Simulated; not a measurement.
# GeH4 (singlet): wave-function methods side by side at distance Ge1–H2 = 2.471 Å, 6-31G

Aim: climb from Hartree-Fock through coupled cluster and multireference methods for GeH4 (singlet) at one geometry and basis, and see what each rung misses.

The runs use an electronic-structure code, Gaussian basis; 6-31G, core rule «outside noble gas», up to 14 orbitals frozen.

To be run: UHF; CCSD(T) on RHF; CCSD(T) on UHF; BCCD(T) on RHF; CISD; CCSDT(Q) on RHF; CCSDT(Q) on UHF; CCSDTQ on RHF; CCSDTQ on UHF; CASSCF and MRCISD+Q, 2 electrons in 2 orbitals; CASSCF and NEVPT2, 2 electrons in 2 orbitals; CASSCF and MRCISD+Q, 8 electrons in 8 orbitals; CASSCF and NEVPT2, 8 electrons in 8 orbitals; Full CI.

**1. The system**

The geometry derives from a PBE0/def2-TZVP stationary point (not a proven minimum). One bond is set to the value named and the two fragments are kept rigid. No spin-orbit coupling is included. The filled d shell of Ge may be among the frozen orbitals whatever the setting's name suggests; the logs give the count.

5 atoms, charge 0, spin multiplicity 1.

Atoms are counted from 1 here; the program's logs count them from 0.

Bond lengths: Ge1–H3 1.534 Å, Ge1–H4 1.534 Å, Ge1–H5 1.534 Å. Angles: H3–Ge1–H4 109.5°, H3–Ge1–H5 109.5°, H4–Ge1–H5 109.5°.

In the tables R marks a restricted determinant and U an unrestricted one; 'pair' is the active space of 2 electrons in 2 orbitals; 'valence' is the active space of 8 electrons in 8 orbitals; energies count from the table's Hartree-Fock row.

**2. UHF**

in.yaml reads:

```yaml
crystal:
  periodic: [false, false, false]
  atoms:
    - {symbol: Ge, position_ang: [-0.007097, -0.007120, -0.007111]}
    - {symbol: H, position_ang: [1.417067, 1.421673, 1.419827]}
    - {symbol: H, position_ang: [-0.894983, -0.891140, 0.878551]}
    - {symbol: H, position_ang: [-0.890922, 0.877393, -0.896335]}
    - {symbol: H, position_ang: [0.880290, -0.894811, -0.889595]}
basis:
  gaussian: {orbitals: 6-31G}
magnetization: {spin_polarized: true, initial_magnetization: 0}
hamiltonian: {xc: hf}
output: {orbitals: {seedname: orbitals}}
```

Launch:

```sh
> dft run in.yaml --threads 1 --pin off --events-out ev --progress --plain --max-ram 4096MiB --backend cpu
```

The log of the run:

```text
Functional definition: HF
  name "HF"
  cite "Fock, Z. Phys. 61, 126 (1930) doi:10.1007/BF01340294"
  parent pbe
  exchange = exact_x
  correlation = 0
379 factors; integrals over basis functions are off by at most 4.7e-4 eV
mean field evaluation 1: about -56523.5531 eV, gradient 6.2e0 eV
mean field evaluation 2: about -56523.5542 eV, gradient 6.2e0 eV
mean field evaluation 4: about -56523.9135 eV, gradient 1.0e0 eV
mean field evaluation 8: about -56523.9189 eV, gradient 7.1e-6 eV
mean field evaluation 16: about -56524.2680 eV, gradient 1.5e-2 eV
mean field evaluation 32: about -56524.2515 eV, gradient 6.3e-1 eV
mean field -56524.26806012 eV, -2077.2285376843 hartree, gradient 8.2e-5 eV, S^2 0.555697; 2 other end points of the search recorded, 0 dependent functions left out
reference -56524.26806012 eV, -2077.2285376843 hartree; 18, 18 occupied and 19, 19 virtual orbitals, 379 factors
Total energy: -56524.26806012 eV, -2077.2285376843 hartree
```

It took 0.98 s on 1 thread of AMD EPYC 7R13, shared host.

From the report: ⟨S²⟩ of the determinant 0.556 (pure singlet: 0.00). The determinant is far from a pure spin state, so its energy mixes those of several spin states (harmless only where they are near-degenerate, as at dissociation).

The unrestricted solution breaks the spin symmetry, so the restricted determinant is unstable here.

**3. CCSD(T) on RHF**

Changes to in.yaml since step 2:

```diff
@@ -10,4 +10,4 @@
   gaussian: {orbitals: 6-31G}
-magnetization: {spin_polarized: true, initial_magnetization: 0}
-hamiltonian: {xc: hf}
-output: {orbitals: {seedname: orbitals}}
+magnetization: {spin_polarized: false}
+correlation: {method: ccsd_t, electrons: outside_noble_gas}
+output: {forces: true}
```

The command is unchanged.

The log of the run (excerpt; [...] marks lines left out):

```text
Functional definition: HF
  name "HF"
  cite "Fock, Z. Phys. 61, 126 (1930) doi:10.1007/BF01340294"
  parent pbe
[...]
379 factors; integrals over basis functions are off by at most 4.7e-4 eV
[...]
mean field -56523.91889812 eV, -2077.2157062177 hartree, gradient 1.1e-6 eV, S^2 0.000000; 0 other end points of the search recorded, 0 dependent functions left out; unrestricted orbitals would lower it
14 core orbitals not correlated: weight in the atoms' cores, before any rotation towards them, 0.999 or more for the frozen orbitals, at most 0.001 for the correlated occupied ones
reference -56523.91889812 eV, -2077.2157062177 hartree; 4, 4 occupied and 19, 19 virtual orbitals, 379 factors
second order -1.97420613 eV of doubles, -0.00000000 eV of singles
cycle   1  -2.53839573 eV  change   -5.6e-1 eV  update   8.9e-2
[...]
cycle  10  -2.96597880 eV  change   -8.4e-6 eV  update   1.7e-6
perturbative correction -0.05755388 eV, -0.0021150661 hartree
[...]
Total energy: -56526.94243080 eV, -2077.3268189942 hartree
Atom 0 at    -0.007097    -0.007120    -0.007111 Å, force     1.151325     1.155072     1.153572 eV/Å
Atom 1 at     1.417067     1.421673     1.419827 Å, force    -1.261295    -1.265395    -1.263752 eV/Å
Atom 2 at    -0.894983    -0.891140     0.878551 Å, force    -0.148091    -0.146470     0.404599 eV/Å
Atom 3 at    -0.890922     0.877393    -0.896335 Å, force    -0.146826     0.404408    -0.148258 eV/Å
Atom 4 at     0.880290    -0.894811    -0.889595 Å, force     0.404887    -0.147615    -0.146160 eV/Å
Dipole moment:    -0.116962    -0.117343    -0.117190 e Å
```

Wall time 0.77 s (1 thread of AMD EPYC 7R13, shared host).

From the report: correlation -3.0235 eV; T1 0.020; largest double amplitude 0.27.

**4. CCSD(T) on UHF**

Changes to in.yaml since step 3:

```diff
@@ -10,3 +10,3 @@
   gaussian: {orbitals: 6-31G}
-magnetization: {spin_polarized: false}
+magnetization: {spin_polarized: true, initial_magnetization: 0}
 correlation: {method: ccsd_t, electrons: outside_noble_gas}
```

Same command.

The log of the run (excerpt; [...] marks lines left out):

```text
Functional definition: HF
  name "HF"
  cite "Fock, Z. Phys. 61, 126 (1930) doi:10.1007/BF01340294"
  parent pbe
[...]
379 factors; integrals over basis functions are off by at most 4.7e-4 eV
[...]
mean field -56524.26806012 eV, -2077.2285376843 hartree, gradient 2.7e-6 eV, S^2 0.555691; 5 other end points of the search recorded, 0 dependent functions left out
determinant -56524.26806012 eV, -2077.2285376843 hartree, with singles and doubles -56526.80467401 eV, -2077.3217565257 hartree
determinant -56523.91889812 eV, -2077.2157062177 hartree, with singles and doubles -56526.88052848 eV, -2077.3245441259 hartree
14 core orbitals not correlated: weight in the atoms' cores, before any rotation towards them, 0.998 or more for the frozen orbitals, at most 0.001 for the correlated occupied ones
reference -56524.26806012 eV, -2077.2285376843 hartree; 4, 4 occupied and 19, 19 virtual orbitals, 379 factors
second order -1.49994492 eV of doubles, -0.00000000 eV of singles
cycle   1  -2.54990742 eV  change   -1.0e-1 eV  update   2.1e-2
[...]
cycle  12  -2.60113292 eV  change    6.6e-8 eV  update   8.3e-7
perturbative correction -0.06001846 eV, -0.0022056379 hartree
[...]
Total energy: -56526.92921150 eV, -2077.3263331937 hartree
Atom 0 at    -0.007097    -0.007120    -0.007111 Å, force     1.167499     1.171298     1.169778 eV/Å
Atom 1 at     1.417067     1.421673     1.419827 Å, force    -1.285263    -1.289441    -1.287767 eV/Å
Atom 2 at    -0.894983    -0.891140     0.878551 Å, force    -0.143952    -0.142334     0.404132 eV/Å
Atom 3 at    -0.890922     0.877393    -0.896335 Å, force    -0.142697     0.403947    -0.144112 eV/Å
Atom 4 at     0.880290    -0.894811    -0.889595 Å, force     0.404413    -0.143470    -0.142031 eV/Å
Dipole moment:    -0.119893    -0.120283    -0.120126 e Å
```

Run time: 1.9 s. Hardware: 1 thread of AMD EPYC 7R13, shared host.

From the report: ⟨S²⟩ of the determinant 0.556 (pure singlet: 0.00); correlation -2.6612 eV; T1 0.096; largest double amplitude 0.32. The determinant is far from a pure spin state, so its energy mixes those of several spin states (harmless only where they are near-degenerate, as at dissociation).

**5. BCCD(T) on RHF**

Changes to in.yaml since step 4:

```diff
@@ -10,4 +10,3 @@
   gaussian: {orbitals: 6-31G}
-magnetization: {spin_polarized: true, initial_magnetization: 0}
-correlation: {method: ccsd_t, electrons: outside_noble_gas}
-output: {forces: true}
+magnetization: {spin_polarized: false}
+correlation: {method: bccd_t, electrons: outside_noble_gas}
```

Launched as before.

The log of the run (excerpt; [...] marks lines left out):

```text
Functional definition: HF
  name "HF"
  cite "Fock, Z. Phys. 61, 126 (1930) doi:10.1007/BF01340294"
  parent pbe
[...]
379 factors; integrals over basis functions are off by at most 4.7e-4 eV
[...]
mean field -56523.91889812 eV, -2077.2157062177 hartree, gradient 1.1e-6 eV, S^2 0.000000; 0 other end points of the search recorded, 0 dependent functions left out; unrestricted orbitals would lower it
14 core orbitals not correlated: weight in the atoms' cores, before any rotation towards them, 0.999 or more for the frozen orbitals, at most 0.001 for the correlated occupied ones
reference -56523.91889812 eV, -2077.2157062177 hartree; 4, 4 occupied and 19, 19 virtual orbitals, 379 factors
second order -1.97420613 eV of doubles, -0.00000000 eV of singles
cycle   1  -2.55151505 eV  change   -5.8e-1 eV  update   8.9e-2
[...]
cycle  10  -2.96417710 eV  change   -2.4e-6 eV  update   2.3e-6
perturbative correction -0.05899466 eV, -0.0021680139 hartree
Total energy: -56526.94206989 eV, -2077.3268057309 hartree
```

Run time: 0.64 s. Hardware: 1 thread of AMD EPYC 7R13, shared host.

From the report: correlation -3.0232 eV; largest double amplitude 0.27.

**6. CISD**

Changes to in.yaml since step 5:

```diff
@@ -10,3 +10,2 @@
   gaussian: {orbitals: 6-31G}
-magnetization: {spin_polarized: false}
-correlation: {method: bccd_t, electrons: outside_noble_gas}
+correlation: {active_space: {ras: {orbitals: [4, 0, 19], electrons: 8, max_holes: 2, max_particles: 2}, fixed_orbitals: true}}
```

The command is unchanged.

The log of the run:

```text
Functional definition: HF
  name "HF"
  cite "Fock, Z. Phys. 61, 126 (1930) doi:10.1007/BF01340294"
  parent pbe
  exchange = exact_x
  correlation = 0
379 factors; integrals over basis functions are off by at most 4.7e-4 eV
mean field evaluation 1: about -56523.5531 eV, gradient 8.8e0 eV
mean field evaluation 2: about -56523.5542 eV, gradient 8.8e0 eV
mean field evaluation 4: about -56523.9134 eV, gradient 1.4e0 eV
mean field evaluation 8: about -56523.9189 eV, gradient 1.2e-5 eV
mean field -56523.91889812 eV, -2077.2157062177 hartree, gradient 1.1e-6 eV, S^2 0.000000; 0 other end points of the search recorded, 0 dependent functions left out
reference -56523.91889812 eV, -2077.2157062177 hartree; 18, 18 occupied and 19, 19 virtual orbitals, 379 factors
state -56526.68932100 eV, -2077.3175173806 hartree
Total energy: -56526.68932100 eV, -2077.3175173806 hartree
```

Run time: 0.52 s. Hardware: 1 thread of AMD EPYC 7R13, shared host.

From the report: 4,171 determinants.

**7. CCSDT(Q) on RHF**

Changes to in.yaml since step 6:

```diff
@@ -10,2 +10,3 @@
   gaussian: {orbitals: 6-31G}
-correlation: {active_space: {ras: {orbitals: [4, 0, 19], electrons: 8, max_holes: 2, max_particles: 2}, fixed_orbitals: true}}
+magnetization: {spin_polarized: false}
+correlation: {method: ccsdt_q, electrons: outside_noble_gas}
```

Launched as before.

The log of the run (excerpt; [...] marks lines left out):

```text
Functional definition: HF
  name "HF"
  cite "Fock, Z. Phys. 61, 126 (1930) doi:10.1007/BF01340294"
  parent pbe
[...]
667 factors; integrals over basis functions are off by at most 7.3e-8 eV
[...]
mean field -56523.91919011 eV, -2077.2157169479 hartree, gradient 1.7e-6 eV, S^2 0.000000; 0 other end points of the search recorded, 0 dependent functions left out; unrestricted orbitals would lower it
14 core orbitals not correlated: weight in the atoms' cores, before any rotation towards them, 0.999 or more for the frozen orbitals, at most 0.001 for the correlated occupied ones
reference -56523.91919011 eV, -2077.2157169479 hartree; 4, 4 occupied and 19, 19 virtual orbitals, 667 factors
second order -1.97430165 eV of doubles, -0.00000000 eV of singles
cycle   1  -2.53845584 eV  change   -5.6e-1 eV  update   9.0e-2
[...]
cycle  12  -3.04205892 eV  change   -3.1e-7 eV  update   2.8e-7
perturbative correction -0.00199329 eV, -0.0000732519 hartree
Total energy: -56526.96324231 eV, -2077.3275838030 hartree
```

It took 1.2 s on 1 thread of AMD EPYC 7R13, shared host.

From the report: correlation -3.0441 eV; T1 0.020; largest double amplitude 0.28.

**8. CCSDT(Q) on UHF**

Changes to in.yaml since step 7:

```diff
@@ -10,3 +10,3 @@
   gaussian: {orbitals: 6-31G}
-magnetization: {spin_polarized: false}
+magnetization: {spin_polarized: true, initial_magnetization: 0}
 correlation: {method: ccsdt_q, electrons: outside_noble_gas}
```

Same command.

The log of the run (excerpt; [...] marks lines left out):

```text
Functional definition: HF
  name "HF"
  cite "Fock, Z. Phys. 61, 126 (1930) doi:10.1007/BF01340294"
  parent pbe
[...]
667 factors; integrals over basis functions are off by at most 7.3e-8 eV
[...]
mean field -56524.26842452 eV, -2077.2285510759 hartree, gradient 1.9e-6 eV, S^2 0.555729; 5 other end points of the search recorded, 0 dependent functions left out
determinant -56524.26842452 eV, -2077.2285510759 hartree, with singles and doubles -56526.80502194 eV, -2077.3217693116 hartree
determinant -56523.91919011 eV, -2077.2157169479 hartree, with singles and doubles -56526.88085871 eV, -2077.3245562615 hartree
14 core orbitals not correlated: weight in the atoms' cores, before any rotation towards them, 0.998 or more for the frozen orbitals, at most 0.001 for the correlated occupied ones
reference -56524.26842452 eV, -2077.2285510759 hartree; 4, 4 occupied and 19, 19 virtual orbitals, 667 factors
second order -1.49998018 eV of doubles, -0.00000000 eV of singles
cycle   1  -1.91006404 eV  change   -4.1e-1 eV  update   6.9e-2
[...]
cycle  16  -2.69084441 eV  change   -3.6e-7 eV  update   2.9e-7
perturbative correction -0.00261357 eV, -0.0000960469 hartree
Total energy: -56526.96188250 eV, -2077.3275338311 hartree
```

Wall time 5.5 s (1 thread of AMD EPYC 7R13, shared host).

From the report: ⟨S²⟩ of the determinant 0.556 (pure singlet: 0.00); correlation -2.6935 eV; T1 0.103; largest double amplitude 0.34. The determinant is far from a pure spin state, so its energy mixes those of several spin states (harmless only where they are near-degenerate, as at dissociation).

**9. CCSDTQ on RHF**

Changes to in.yaml since step 8:

```diff
@@ -10,3 +10,3 @@
   gaussian: {orbitals: 6-31G}
-magnetization: {spin_polarized: true, initial_magnetization: 0}
-correlation: {method: ccsdt_q, electrons: outside_noble_gas}
+magnetization: {spin_polarized: false}
+correlation: {method: ccsdtq, electrons: outside_noble_gas}
```

Launch:

```sh
> dft run in.yaml --threads 2 --pin off --events-out ev --progress --plain --max-ram 24576MiB --backend cuda --devices 0, --max-vram 18GiB
```

The log of the run (excerpt; [...] marks lines left out):

```text
Functional definition: HF
  name "HF"
  cite "Fock, Z. Phys. 61, 126 (1930) doi:10.1007/BF01340294"
  parent pbe
[...]
667 factors; integrals over basis functions are off by at most 7.3e-8 eV
[...]
mean field -56523.91919011 eV, -2077.2157169479 hartree, gradient 1.7e-6 eV, S^2 0.000000; 0 other end points of the search recorded, 0 dependent functions left out; unrestricted orbitals would lower it
14 core orbitals not correlated: weight in the atoms' cores, before any rotation towards them, 0.999 or more for the frozen orbitals, at most 0.001 for the correlated occupied ones
reference -56523.91919011 eV, -2077.2157169479 hartree; 4, 4 occupied and 19, 19 virtual orbitals, 667 factors
second order -1.97430165 eV of doubles, -0.00000000 eV of singles
cycle   1  -2.53845696 eV  change   -5.6e-1 eV  update   9.0e-2
[...]
cycle  12  -3.04463554 eV  change   -9.5e-7 eV  update   4.1e-7
Total energy: -56526.96382564 eV, -2077.3276052402 hartree
```

It took 13 s on 1 × H100 (card shared with other runs) with 2 threads of AMD EPYC 7R13, shared host; peak host memory 0.81 GiB.

From the report: correlation -3.0446 eV; T1 0.020; largest double amplitude 0.28.

**10. CCSDTQ on UHF**

Changes to in.yaml since step 9:

```diff
@@ -10,3 +10,3 @@
   gaussian: {orbitals: 6-31G}
-magnetization: {spin_polarized: false}
+magnetization: {spin_polarized: true, initial_magnetization: 0}
 correlation: {method: ccsdtq, electrons: outside_noble_gas}
```

Launched as before.

The log of the run (excerpt; [...] marks lines left out):

```text
Functional definition: HF
  name "HF"
  cite "Fock, Z. Phys. 61, 126 (1930) doi:10.1007/BF01340294"
  parent pbe
[...]
667 factors; integrals over basis functions are off by at most 7.3e-8 eV
[...]
mean field -56524.26842452 eV, -2077.2285510759 hartree, gradient 1.9e-6 eV, S^2 0.555729; 5 other end points of the search recorded, 0 dependent functions left out
determinant -56524.26842452 eV, -2077.2285510759 hartree, with singles and doubles -56526.80502008 eV, -2077.3217692432 hartree
determinant -56523.91919011 eV, -2077.2157169479 hartree, with singles and doubles -56526.88086051 eV, -2077.3245563277 hartree
14 core orbitals not correlated: weight in the atoms' cores, before any rotation towards them, 0.998 or more for the frozen orbitals, at most 0.001 for the correlated occupied ones
reference -56524.26842452 eV, -2077.2285510759 hartree; 4, 4 occupied and 19, 19 virtual orbitals, 667 factors
second order -1.49998018 eV of doubles, -0.00000000 eV of singles
cycle   1  -1.91006470 eV  change   -4.1e-1 eV  update   6.9e-2
[...]
cycle  16  -2.69404458 eV  change   -3.7e-7 eV  update   3.5e-7
Total energy: -56526.96246910 eV, -2077.3275553883 hartree
```

Run time: 23 s. Hardware: 1 × H100 (card shared with other runs) with 2 threads of AMD EPYC 7R13, shared host; peak host memory 0.83 GiB.

From the report: ⟨S²⟩ of the determinant 0.556 (pure singlet: 0.00); correlation -2.6940 eV; T1 0.103; largest double amplitude 0.34. The determinant is far from a pure spin state, so its energy mixes those of several spin states (harmless only where they are near-degenerate, as at dissociation).

**11. CASSCF and MRCISD+Q, 2 electrons in 2 orbitals**

Changes to in.yaml since step 10:

```diff
@@ -10,3 +10,2 @@
   gaussian: {orbitals: 6-31G}
-magnetization: {spin_polarized: true, initial_magnetization: 0}
-correlation: {method: ccsdtq, electrons: outside_noble_gas}
+correlation: {method: fic_mrcisd_q, electrons: outside_noble_gas, active_space: {window: {electrons: 2, orbitals: 2}}}
```

Launch:

```sh
> dft run in.yaml --threads 1 --pin off --events-out ev --progress --plain --max-ram 4096MiB --backend cpu
```

The log of the run (excerpt; [...] marks lines left out):

```text
Functional definition: HF
  name "HF"
  cite "Fock, Z. Phys. 61, 126 (1930) doi:10.1007/BF01340294"
  parent pbe
[...]
379 factors; integrals over basis functions are off by at most 4.7e-4 eV
[...]
mean field -56523.91889812 eV, -2077.2157062177 hartree, gradient 1.1e-6 eV, S^2 0.000000; 0 other end points of the search recorded, 0 dependent functions left out; unrestricted orbitals would lower it
reference -56523.91889812 eV, -2077.2157062177 hartree; 18, 18 occupied and 19, 19 virtual orbitals, 379 factors
state -56525.02642629 eV, -2077.2564071271 hartree
contracted CI cycle   1: correlation 0.00000000 eV, 0.0000000000 hartree, residual 9.41e0 eV
contracted CI cycle   2: correlation -1.78481993 eV, -0.0655909225 hartree, residual 1.73e0 eV
contracted CI cycle   3: correlation -1.84638691 eV, -0.0678534672 hartree, residual 4.26e-1 eV
contracted CI cycle   4: correlation -1.84954794 eV, -0.0679696331 hartree, residual 8.01e-2 eV
contracted CI cycle   5: correlation -1.84967293 eV, -0.0679742265 hartree, residual 2.01e-2 eV
contracted CI cycle   6: correlation -1.84968096 eV, -0.0679745214 hartree, residual 6.47e-3 eV
contracted CI cycle   7: correlation -1.84968168 eV, -0.0679745480 hartree, residual 1.92e-3 eV
contracted CI cycle   8: correlation -1.84968176 eV, -0.0679745510 hartree, residual 5.83e-4 eV
state -56525.02642629 eV, -2077.2564071271 hartree; corrected -56526.96946760 eV, -2077.3278125784 hartree
Total energy: -56526.96946760 eV, -2077.3278125784 hartree
```

Wall time 0.76 s (1 thread of AMD EPYC 7R13, shared host).

From the report: 4 determinants; active occupations 1.82, 0.18.

**12. CASSCF and NEVPT2, 2 electrons in 2 orbitals**

Changes to in.yaml since step 11:

```diff
@@ -10,2 +10,2 @@
   gaussian: {orbitals: 6-31G}
-correlation: {method: fic_mrcisd_q, electrons: outside_noble_gas, active_space: {window: {electrons: 2, orbitals: 2}}}
+correlation: {method: sc_nevpt2, electrons: outside_noble_gas, active_space: {window: {electrons: 2, orbitals: 2}}}
```

The command is unchanged.

The log of the run:

```text
Functional definition: HF
  name "HF"
  cite "Fock, Z. Phys. 61, 126 (1930) doi:10.1007/BF01340294"
  parent pbe
  exchange = exact_x
  correlation = 0
379 factors; integrals over basis functions are off by at most 4.7e-4 eV
mean field evaluation 1: about -56523.5531 eV, gradient 8.8e0 eV
mean field evaluation 2: about -56523.5542 eV, gradient 8.8e0 eV
mean field evaluation 4: about -56523.9134 eV, gradient 1.4e0 eV
mean field evaluation 8: about -56523.9189 eV, gradient 1.2e-5 eV
mean field -56523.91889812 eV, -2077.2157062177 hartree, gradient 1.1e-6 eV, S^2 0.000000; 0 other end points of the search recorded, 0 dependent functions left out; unrestricted orbitals would lower it
reference -56523.91889812 eV, -2077.2157062177 hartree; 18, 18 occupied and 19, 19 virtual orbitals, 379 factors
state -56525.02642629 eV, -2077.2564071271 hartree
state -56525.02642629 eV, -2077.2564071271 hartree; corrected -56526.39669629 eV, -2077.3067636209 hartree
Total energy: -56526.39669629 eV, -2077.3067636209 hartree
```

Wall time 0.82 s (1 thread of AMD EPYC 7R13, shared host).

From the report: 4 determinants; active occupations 1.82, 0.18.

(Part 1 of 2 ends here.)
